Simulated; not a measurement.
# C (P6_3/mmc): an equation of state far from equilibrium, part 3 of 4

How does C (P6_3/mmc) respond to strong compression and slight expansion? Whether the element takes this structure at low temperature is a separate question.

DFT PBE, scalar-relativistic, plane waves, PAW.

### Step 5. Volume × 0.88

A COD entry behind a cell of this session may itself be a prediction, so a difference from it is no test against experiment.

input.yaml

```yaml
crystal:
  lattice:
    - [2.4062721985, 0.0, 0.0]
    - [-1.2031360992, 2.0838928523, 0.0]
    - [0.0, 0.0, 4.0076954626]
  atoms:
    - { symbol: C, position: [0.3333333333, 0.6666666667, 0.0630530712] }
    - { symbol: C, position: [0.6666666667, 0.3333333333, 0.5630530712] }
    - { symbol: C, position: [0.3333333333, 0.6666666667, 0.4369469288] }
    - { symbol: C, position: [0.6666666667, 0.3333333333, 0.9369469288] }
basis:
  ecutwfc: 420
  ecutrho_ratio: 4
kpoints:
  mp_grid: { grid: [18, 18, 10] }
hamiltonian:
  xc: pbe
scf:
  occupations: { method: gaussian, width: 0.05 }
output:
  forces: true
  stress: true
  eigenvalues: true
relax:
  f_tol: 0.01
  max_steps: 40
  cell: { stress_tol: 0.1, fix: [volume] }
```

On the command line:

```
$ dft run input.yaml --threads 1 --pin off --max-ram 2560MiB --backend cpu --events-out ev --progress --plain --runs-dir out
```

The program printed:

```text
Warning: RAYON_NUM_THREADS=1 ignored (pool sized by the plan → 1); use --threads N
Engine: dft, x86_64-unknown-linux-gnu
Pseudopotentials: kind: paw
Pseudopotential: C, paw, valence charge 4, recommended cutoff 420 eV (normal), C.paw
Functional definition: PBE
  parameter kappa = 0.804
  parameter beta = 0.06672455060314922
  exchange = pbe_x(kappa = kappa, mu = beta*pi^2/3)
  correlation = pbe_c(beta = beta)
Crystal: 4 atoms, lattice volume = 20.096 Å³
Basis set: ecut = 420 eV, 379 PW (Γ), exchange–correlation on 36×36×54 points (8 copies of the dense FFT grid, shifted against one another)
Bands: 12, of which v1, the nominal top of the filled ones, is band 8 counted from 1 (7 counted from 0)
Symmetry: 24 space group operations
Space group: P63/mmc (ITA 194), of the structure as read, at distance tolerance 2.7e-5 Å
k-points: 222 of 3240
Non-local potential: C, projectors of the file, l = 0: 2, l = 1: 2, l = 2: 1
PAW form: soft (Blöchl's): semilocal exchange-correlation on the pseudo side does not see the compensation charge
PAW one-centre angular grid: C, 110 points (default); XC on 64 Gauss nodes
Initial density: superposition of atomic densities (neutral atoms: chi_scale 0, normalization atom), corrected by the library's trained network
Initial wavefunctions: pseudopotential atomic-orbital guess
Functional: x = pbe(κ = 0.804, μ = 0.2195149727645171), c = pbe(β = 0.06672455060314922)
SCF iter   1: F=—  HF=-1002.594590 eV  |F-HF|=—  |Δ(HF+E_count)|=         —  Δρ=9.56e-3  dr2=9.80e-3  ethr=1.77e-3  ⟨swp⟩=5.8  Hψ=15944  notcnv=0
preconditioner: auto → none  [insulator: Δε(μ)=2.814 eV  Ē_g=18.360 eV  σ=0.050 eV  W_gap=1.00  n_scr=2 (ndim 8)  ℏωp=33.1 eV  f_vac=0.000  D(μ)=0.00/eV (n_scr^D=0)  ε∞_Penn≈4.3]
SCF iter   2: F=—  HF=-1002.591425 eV  |F-HF|=—  |Δ(HF+E_count)|=   3.17e-3  Δρ=3.78e-3  dr2=1.27e-3  ethr=6.12e-5  ⟨swp⟩=1.8  Hψ=5214  notcnv=0
SCF iter   3: F=—  HF=-1002.591202 eV  |F-HF|=—  |Δ(HF+E_count)|=   2.24e-4  Δρ=4.47e-4  dr2=8.29e-6  ethr=7.95e-6  ⟨swp⟩=2.7  Hψ=4557  notcnv=0
SCF iter   4: F=—  HF=-1002.591214 eV  |F-HF|=—  |Δ(HF+E_count)|=   1.25e-5  Δρ=3.51e-5  dr2=1.96e-7  ethr=5.18e-8  ⟨swp⟩=2.3  Hψ=4410  notcnv=0
iter 5 did not close the SCF: its close was put off for the readings that it lacked (scf_convergence_deferred on its scf_iter line)
SCF iter   5: F=-1002.591214 eV  HF=-1002.591214 eV  |F-HF|=1.23e-9  |Δ(HF+E_count)|=   6.90e-8  Δρ=8.60e-6  dr2=1.12e-8  ethr=1.22e-9  ⟨swp⟩=2.1  Hψ=4445  notcnv=0
SCF iter   6: F=-1002.591214 eV  HF=-1002.591214 eV  |F-HF|=5.06e-11  |Δ(HF+E_count)|=  2.27e-12  Δρ=6.72e-7  dr2=3.23e-11  ethr=7.03e-11  ⟨swp⟩=1.5  Hψ=8898  notcnv=0
SCF 1 converged in 6 iterations: F = -1002.591214 eV  dr2 = 3.23e-11
relax step   1: F+E_penalty+E_count = -1002.59121408 eV  Δ(F+E_penalty+E_count) = +0.000e0 eV  max|allowed force component| = 5.713e-2 eV/Å  Δτ_max = 0.0000 Å  P = +70.035 GPa  Ω = 20.096 Å³  fix = [volume]  reactions: volume +70.035 GPa  (6 SCF iters, dr2 threshold 1.00e-7 eV, accepted)
[... 7 lines left out ...]
relax step   2: F+E_penalty+E_count = -1002.59129214 eV  Δ(F+E_penalty+E_count) = -7.807e-5 eV  max|allowed force component| = 2.049e-2 eV/Å  Δτ_max = 0.0005 Å  P = +70.007 GPa  Ω = 20.096 Å³  energy of the carried Pulay correction = +1.030e-15 eV  fix = [volume]  reactions: volume +70.007 GPa  (2 SCF iters, dr2 threshold 4.00e-7 eV, accepted)
[... 12 lines left out ...]
relax step   4: F+E_penalty+E_count = -1002.59130632 eV  Δ(F+E_penalty+E_count) = -2.417e-6 eV  max|allowed force component| = 5.075e-4 eV/Å  Δτ_max = 0.0001 Å  P = +70.001 GPa  Ω = 20.096 Å³  energy of the carried Pulay correction = +2.146e-16 eV  fix = [volume]  reactions: volume +70.001 GPa  (3 SCF iters, dr2 threshold 6.50e-8 eV, accepted)
[... 7 lines left out ...]
relax step   5: F+E_penalty+E_count = -1002.59132664 eV  Δ(F+E_penalty+E_count) = -2.033e-5 eV  max|allowed force component| = 5.474e-4 eV/Å  Δτ_max = 0.0000 Å  P = +70.002 GPa  Ω = 20.096 Å³  fix = [volume]  reactions: volume +70.002 GPa  stress off target by 6.03e-2 GPa on what of the cell is left free  SCF on the basis re-selected at this cell (its energy is not comparable with the rows above)  (3 SCF iters)
[... 1 line left out ...]
SCF converged after 3 iterations
Free energy (F): -1002.591327 eV
Harris-Foulkes:  -1002.591327 eV  (|F-HF|=7.96e-13)
Internal energy: -1002.591327 eV  (E = F + TS)
E sigma→0 (E₀):  -1002.591327 eV
Fermi energy:    17.392123 eV
--- Per-component energies (eV) ---
  E_band       = 93.658938
  E_kinetic    = 386.731959
  E_local      = -229.046813  (includes V_loc(G=0)·N_el)
  E_nonlocal   = 110.148494
  E_hartree    = 51.132558
  E_xc         = -199.420596
  E_vxc        = -247.892085  (∫ρ·V_xc dr)
  E_paw        = -398.432196  (= ΣΔE_a)
  E_vpaw       = -28.547787  (= ΣTr[D̂ρ^β])
  E_aug_tail   = 0.000033  (compensation charges beyond the density's cutoff)
  E_ewald      = -723.704765
  E_smearing   = -0.000000  (= −TS)
  E_closure    = -0.000000  (closes the sum)
  Σ components = -1002.591327   (vs F -1002.591327, Δ=0.00e0)
--- Forces (eV/Å), atoms counted from 1 ---
  atom   1  C     -0.00000000    -0.00000000    -0.00054737
  atom   2  C      0.00000000     0.00000000    -0.00054737
  atom   3  C     -0.00000000    -0.00000000     0.00054737
  atom   4  C      0.00000000     0.00000000     0.00054737
  max |Σ_I F_I| component: 4.63e-18 eV/Å
--- Stress (GPa, compression-positive) ---
       69.971379       0.000000       0.000000
        0.000000      69.971379      -0.000000
        0.000000      -0.000000      70.061770
  P = ⅓ Tr σ = 70.0015 GPa (700.015 kbar)
--- Band table (eV; the first three rows and the last of 222) ---
  k-point 0: bands = ["-7.5898", "-1.3076", "0.7430", "12.5034", "12.5034", "15.3073", "15.9957", "15.9957", "21.1292", "21.1292", "21.6522", "25.6522"]
  k-point 1: bands = ["-7.5167", "-1.9681", "1.5281", "12.5628", "12.5628", "14.7923", "15.8530", "15.8530", "21.2812", "21.2812", "21.9664", "25.6143"]
  k-point 2: bands = ["-7.2975", "-3.0388", "2.9702", "12.7394", "12.7394", "13.5135", "15.4758", "15.4758", "21.6912", "21.6912", "22.6612", "25.4982"]
  k-point 221: bands = ["1.5764", "1.5764", "2.4101", "2.4101", "5.1633", "5.1633", "11.0916", "11.0916", "24.2655", "24.2655", "25.2782", "25.2782"]
--- Relaxed structure (4 steps of the walk, 4 accepted, 1 SCFs on fresh bases) ---
  F+E_penalty+E_count = -1002.59132664 eV   max|allowed force component| = 5.474e-4 eV/Å   (the final SCF, on the basis selected at the relaxed cell)
  cell:  # Å, volume = 20.0962 Å³
    - [2.405839528894989, -2.8862411802536085e-11, 3.551177545014737e-36]
    - [-1.2029197644224991, 2.0835181494662773, -8.013821777845807e-34]
    - [5.914558668214981e-36, -1.5377852537358948e-33, 4.009137091491763]
  atoms:
    - { symbol: C, position: [0.33333333333333337, 0.6666666666666666, 0.06322325900304401] }
    - { symbol: C, position: [0.6666666666666667, 0.33333333333333326, 0.5632232590030439] }
    - { symbol: C, position: [0.33333333333333337, 0.6666666666666666, 0.4367767409969559] }
    - { symbol: C, position: [0.6666666666666667, 0.33333333333333326, 0.936776740996956] }
```

Run time: 11 s. Hardware: 1 thread of Intel Xeon Platinum 8488C (Sapphire Rapids), shared host; peak memory 0.48 GiB.

Step by step:

```
step  energy from step 1 (meV/atom)  largest force component (eV/Å)  pressure (GPa)  volume (Å³/atom)
   1                            0.0                           0.057           70.04             5.024
   2                            0.0                           0.020           70.01             5.024
   3                            0.0                           0.009           70.00             5.024
   4                            0.0                           0.001           70.00             5.024
   5                            0.0                           0.001           70.00             5.024
```

Step 1 is the start. Step 5 repeats the geometry before it on a plane-wave basis chosen anew for the final cell, which leaves the energy as it was.

Read off: volume 5.024 Å³/atom, pressure 70.00 GPa, gap on the mesh 2.79 eV.

### Step 6. Volume × 0.84

input.yaml

```yaml
crystal:
  lattice:
    - [2.3688207257, 0.0, 0.0]
    - [-1.1844103628, 2.0514589255, 0.0]
    - [0.0, 0.0, 3.9474482485]
  atoms:
    - { symbol: C, position: [0.3333333333, 0.6666666667, 0.063223259] }
    - { symbol: C, position: [0.6666666667, 0.3333333333, 0.563223259] }
    - { symbol: C, position: [0.3333333333, 0.6666666667, 0.436776741] }
    - { symbol: C, position: [0.6666666667, 0.3333333333, 0.936776741] }
basis:
  ecutwfc: 420
  ecutrho_ratio: 4
kpoints:
  mp_grid: { grid: [18, 18, 10] }
hamiltonian:
  xc: pbe
scf:
  occupations: { method: gaussian, width: 0.05 }
output:
  forces: true
  stress: true
  eigenvalues: true
relax:
  f_tol: 0.01
  max_steps: 40
  cell: { stress_tol: 0.1, fix: [volume] }
```

On the command line:

```
$ dft run input.yaml --threads 1 --pin off --max-ram 2560MiB --backend cpu --events-out ev --progress --plain --runs-dir out
```

The program printed:

```text
Warning: RAYON_NUM_THREADS=1 ignored (pool sized by the plan → 1); use --threads N
[... 8 set-up lines as earlier in the session ...]
Crystal: 4 atoms, lattice volume = 19.183 Å³
Basis set: ecut = 420 eV, 373 PW (Γ), exchange–correlation on 32×32×54 points (8 copies of the dense FFT grid, shifted against one another)
Bands: 12, of which v1, the nominal top of the filled ones, is band 8 counted from 1 (7 counted from 0)
[... 2 set-up lines as earlier in the session ...]
k-points: 222 of 3240
[... 6 set-up lines as earlier in the session ...]
SCF iter   1: F=—  HF=-1002.104322 eV  |F-HF|=—  |Δ(HF+E_count)|=         —  Δρ=1.24e-2  dr2=1.57e-2  ethr=1.77e-3  ⟨swp⟩=5.6  Hψ=15978  notcnv=0
preconditioner: auto → none  [insulator: Δε(μ)=2.577 eV  Ē_g=18.918 eV  σ=0.050 eV  W_gap=1.00  n_scr=2 (ndim 8)  ℏωp=33.9 eV  f_vac=0.000  D(μ)=0.00/eV (n_scr^D=0)  ε∞_Penn≈4.2]
SCF iter   2: F=—  HF=-1002.099111 eV  |F-HF|=—  |Δ(HF+E_count)|=   5.21e-3  Δρ=4.84e-3  dr2=2.02e-3  ethr=9.84e-5  ⟨swp⟩=2.3  Hψ=5379  notcnv=0
SCF iter   3: F=—  HF=-1002.098674 eV  |F-HF|=—  |Δ(HF+E_count)|=   4.37e-4  Δρ=5.25e-4  dr2=1.06e-5  ethr=1.26e-5  ⟨swp⟩=2.7  Hψ=4583  notcnv=0
SCF iter   4: F=—  HF=-1002.098693 eV  |F-HF|=—  |Δ(HF+E_count)|=   1.88e-5  Δρ=3.99e-5  dr2=2.47e-7  ethr=6.66e-8  ⟨swp⟩=2.3  Hψ=4400  notcnv=0
iter 5 did not close the SCF: its close was put off for the readings that it lacked (scf_convergence_deferred on its scf_iter line)
SCF iter   5: F=-1002.098693 eV  HF=-1002.098693 eV  |F-HF|=3.36e-10  |Δ(HF+E_count)|=   7.96e-8  Δρ=1.02e-5  dr2=1.48e-8  ethr=1.54e-9  ⟨swp⟩=2.2  Hψ=4461  notcnv=0
SCF iter   6: F=-1002.098693 eV  HF=-1002.098693 eV  |F-HF|=6.33e-11  |Δ(HF+E_count)|=   1.32e-9  Δρ=8.05e-7  dr2=4.42e-11  ethr=9.27e-11  ⟨swp⟩=1.7  Hψ=8921  notcnv=0
SCF 1 converged in 6 iterations: F = -1002.098693 eV  dr2 = 4.42e-11
relax step   1: F+E_penalty+E_count = -1002.09869321 eV  Δ(F+E_penalty+E_count) = +0.000e0 eV  max|allowed force component| = 6.088e-2 eV/Å  Δτ_max = 0.0000 Å  P = +103.876 GPa  Ω = 19.183 Å³  fix = [volume]  reactions: volume +103.876 GPa  (6 SCF iters, dr2 threshold 1.00e-7 eV, accepted)
[... 7 lines left out ...]
relax step   2: F+E_penalty+E_count = -1002.09878515 eV  Δ(F+E_penalty+E_count) = -9.194e-5 eV  max|allowed force component| = 2.646e-2 eV/Å  Δτ_max = 0.0004 Å  P = +103.847 GPa  Ω = 19.183 Å³  energy of the carried Pulay correction = +9.273e-16 eV  fix = [volume]  reactions: volume +103.847 GPa  (2 SCF iters, dr2 threshold 4.00e-7 eV, accepted)
[... 12 lines left out ...]
relax step   4: F+E_penalty+E_count = -1002.09880013 eV  Δ(F+E_penalty+E_count) = -1.435e-6 eV  max|allowed force component| = 2.892e-4 eV/Å  Δτ_max = 0.0001 Å  P = +103.836 GPa  Ω = 19.183 Å³  energy of the carried Pulay correction = +4.838e-16 eV  fix = [volume]  reactions: volume +103.836 GPa  (2 SCF iters, dr2 threshold 4.13e-8 eV, accepted)
[... 6 lines left out ...]
relax step   5: F+E_penalty+E_count = -1002.09880797 eV  Δ(F+E_penalty+E_count) = -7.837e-6 eV  max|allowed force component| = 4.979e-5 eV/Å  Δτ_max = 0.0000 Å  P = +103.837 GPa  Ω = 19.183 Å³  fix = [volume]  reactions: volume +103.837 GPa  stress off target by 4.29e-2 GPa on what of the cell is left free  SCF on the basis re-selected at this cell (its energy is not comparable with the rows above)  (3 SCF iters)
[... 1 line left out ...]
SCF converged after 3 iterations
Free energy (F): -1002.098808 eV
Harris-Foulkes:  -1002.098808 eV  (|F-HF|=4.18e-11)
Internal energy: -1002.098808 eV  (E = F + TS)
E sigma→0 (E₀):  -1002.098808 eV
Fermi energy:    18.256109 eV
--- Per-component energies (eV) ---
  E_band       = 103.577072
  E_kinetic    = 393.950082
  E_local      = -222.348004  (includes V_loc(G=0)·N_el)
  E_nonlocal   = 111.700977
  E_hartree    = 49.934603
  E_xc         = -201.216916
  E_vxc        = -250.241117  (∫ρ·V_xc dr)
  E_paw        = -399.088282  (= ΣΔE_a)
  E_vpaw       = -29.354109  (= ΣTr[D̂ρ^β])
  E_aug_tail   = 0.000030  (compensation charges beyond the density's cutoff)
  E_ewald      = -735.031299
  E_smearing   = -0.000000  (= −TS)
  E_closure    = -0.000000  (closes the sum)
  Σ components = -1002.098808   (vs F -1002.098808, Δ=0.00e0)
--- Forces (eV/Å), atoms counted from 1 ---
  atom   1  C      0.00000000     0.00000000     0.00004979
  atom   2  C     -0.00000000    -0.00000000     0.00004979
  atom   3  C      0.00000000     0.00000000    -0.00004979
  atom   4  C     -0.00000000    -0.00000000    -0.00004979
  max |Σ_I F_I| component: 4.63e-17 eV/Å
--- Stress (GPa, compression-positive) ---
      103.815517       0.000000      -0.000000
        0.000000     103.815517      -0.000000
       -0.000000      -0.000000     103.879882
  P = ⅓ Tr σ = 103.8370 GPa (1038.370 kbar)
--- Band table (eV; the first three rows and the last of 222) ---
  k-point 0: bands = ["-7.3403", "-0.7723", "1.0809", "13.3200", "13.3200", "16.2015", "16.9764", "16.9764", "22.1684", "22.1684", "22.7380", "27.2586"]
  k-point 1: bands = ["-7.2650", "-1.5066", "1.9435", "13.3819", "13.3819", "15.6678", "16.8254", "16.8254", "22.3277", "22.3277", "23.0698", "27.2076"]
  k-point 2: bands = ["-7.0393", "-2.6368", "3.4569", "13.5671", "13.5671", "14.3455", "16.4287", "16.4287", "22.7565", "22.7565", "23.8097", "26.9540"]
  k-point 221: bands = ["2.2286", "2.2286", "2.9399", "2.9399", "5.6031", "5.6031", "11.8256", "11.8256", "25.5660", "25.5660", "26.3242", "26.3242"]
--- Relaxed structure (4 steps of the walk, 4 accepted, 1 SCFs on fresh bases) ---
  F+E_penalty+E_count = -1002.09880797 eV   max|allowed force component| = 4.979e-5 eV/Å   (the final SCF, on the basis selected at the relaxed cell)
  cell:  # Å, volume = 19.1828 Å³
    - [2.368289031897644, -2.88610877193797e-11, 0.0]
    - [-1.184144515923828, 2.050998465141845, 0.0]
    - [0.0, 0.0, 3.9492208948408285]
  atoms:
    - { symbol: C, position: [0.33333333333333337, 0.6666666666666666, 0.06339765250311727] }
    - { symbol: C, position: [0.6666666666666666, 0.3333333333333333, 0.5633976525031174] }
    - { symbol: C, position: [0.33333333333333337, 0.6666666666666666, 0.43660234749688276] }
    - { symbol: C, position: [0.6666666666666666, 0.3333333333333333, 0.9366023474968828] }
```

Wall time 11 s (1 thread of Intel Xeon Platinum 8488C (Sapphire Rapids), shared host); peak memory 0.48 GiB.

How the relaxation went:

```
step  energy from step 1 (meV/atom)  largest force component (eV/Å)  pressure (GPa)  volume (Å³/atom)
   1                            0.0                           0.061          103.88             4.796
   2                            0.0                           0.026          103.85             4.796
   3                            0.0                           0.007          103.84             4.796
   4                            0.0                           0.000          103.84             4.796
   5                            0.0                           0.000          103.84             4.796
```

Step 1 is the start. Step 5 repeats the geometry before it on a plane-wave basis chosen anew for the final cell, which leaves the energy as it was. The run keeps the 24 symmetry operations that it found, so it can't reach a distortion that breaks them.

Result: volume 4.796 Å³/atom, pressure 103.84 GPa, mesh gap 2.56 eV.

[end of part 3 of 4]
